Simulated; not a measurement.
# Bi2Pd: one candidate structure, part 4 of 4

Aim: relax Bi2Pd from this start, structure reported for this formula (C2/m, No. 12), and see where it ends.

DFT PBE, scalar-relativistic, plane waves, PAW. The steps go on from the part before.

## Step 5: Changed: symmetry.detect false, ecutrho_ratio 4, occupations.method tetrahedron, width left out

File input.yaml:

```yaml
crystal:
  lattice:
    - [6.4724288151, -2.1749176233, 0.0504743112]
    - [6.4724288151, 2.1749176233, 0.0504743112]
    - [-1.3440588486, 0.0, 5.5725667944]
  atoms:
    - { symbol: Bi, position: [0.1583123007, 0.1583123007, 0.3137434065] }
    - { symbol: Bi, position: [0.8416876993, 0.8416876993, 0.6862565935] }
    - { symbol: Bi, position: [0.5742484259, 0.5742484259, 0.7938475075] }
    - { symbol: Bi, position: [0.4257515741, 0.4257515741, 0.2061524925] }
    - { symbol: Pd, position: [0.2236416958, 0.2236416958, 0.8310867201] }
    - { symbol: Pd, position: [0.7763583042, 0.7763583042, 0.1689132799] }
  symmetry: { detect: false }
basis:
  ecutwfc: 420
  ecutrho_ratio: 4
kpoints:
  mp_grid: { grid: [10, 10, 8] }
hamiltonian:
  xc: pbe
scf:
  occupations: { method: tetrahedron }
output:
  forces: true
  eigenvalues: true
  stress: true
```

Started as:

```bash
> dft run input.yaml --threads 1 --pin off --max-ram 2560MiB --backend cpu --events-out ev --progress --plain --runs-dir out
```

The program printed (excerpt; [...] marks lines left out):

```text
Warning: output.forces, output.stress, relax.cell or npt_langevin: where a Kohn–Sham band that disperses or a degenerate level is filled in part under the method tetrahedron, the forces or the stress that this run publishes need not agree with its energy (scf.occupations.method in the [...]
Warning: RAYON_NUM_THREADS=1 ignored (pool sized by the plan → 1); use --threads N
[...]
Pseudopotentials: kind: paw
Pseudopotential: Bi, paw, valence charge 15, recommended cutoff 420 eV (normal), Bi.paw
Pseudopotential: Pd, paw, valence charge 18, recommended cutoff 420 eV (normal), Pd.paw
[...]
Fermi energy:    12.933745 eV
[...]
--- Forces (eV/Å), atoms counted from 1 ---
  atom   1  Bi     0.00357652    -0.00000002     0.00228118
  atom   2  Bi    -0.00358259    -0.00000002    -0.00227750
  atom   3  Bi     0.00480344    -0.00000001     0.00376149
  atom   4  Bi    -0.00479886    -0.00000001    -0.00376670
  atom   5  Pd     0.00349736     0.00000005     0.00343148
  atom   6  Pd    -0.00349517    -0.00000003    -0.00343258
[...]
--- Stress (GPa, compression-positive) ---
        0.014981      -0.000000      -0.028821
       -0.000000       0.001442      -0.000000
       -0.028821      -0.000000       0.013679
  P = ⅓ Tr σ = 0.0100 GPa (0.100 kbar)
--- Band table (eV; the first three rows and the last of 404) ---
[...]
```

Wall time 6.5 min (1 thread of Arm Neoverse V1, shared host); peak memory 2.2 GiB.

```tsv
run	ending	energy change	pressure (GPa)	gap (eV)	force (eV/Å)	cycles	time
step 4	converged	0	0.0	0.00	0.00	-	11 min
variant	converged	+0.1 meV/atom (σ→0)	0.0	0.00	0.01	9	6.5 min
```

Changing the use of symmetry and smearing leaves the energy as it was (+0.1 meV/atom).

## Step 6: Results

What follows sums up all 4 parts. Changes of volume or cell count from the first structure of part 1.

Formation energies count from the elements, computed with the same settings in runs not shown here.

```
                          quantity                                                                        value
               cell (conventional)  a = 12.945 Å, b = 4.350 Å, c = 5.732 Å, α = 90.00°, β = 103.11°, γ = 90.00°
                       space group                                                                C2/m (No. 12)
                            volume                                                                26.20 Å³/atom
                   gap on the mesh                                                                 none (metal)
formation energy from the elements                                                               -0.239 eV/atom
```

The space group stayed C2/m, and from the first guess the volume went from 24.95 to 26.20 Å³/atom. With -0.24 eV/atom it lies under the elements, which doesn't yet make it stable against other compounds of them. Spin-orbit coupling is left out for Bi.
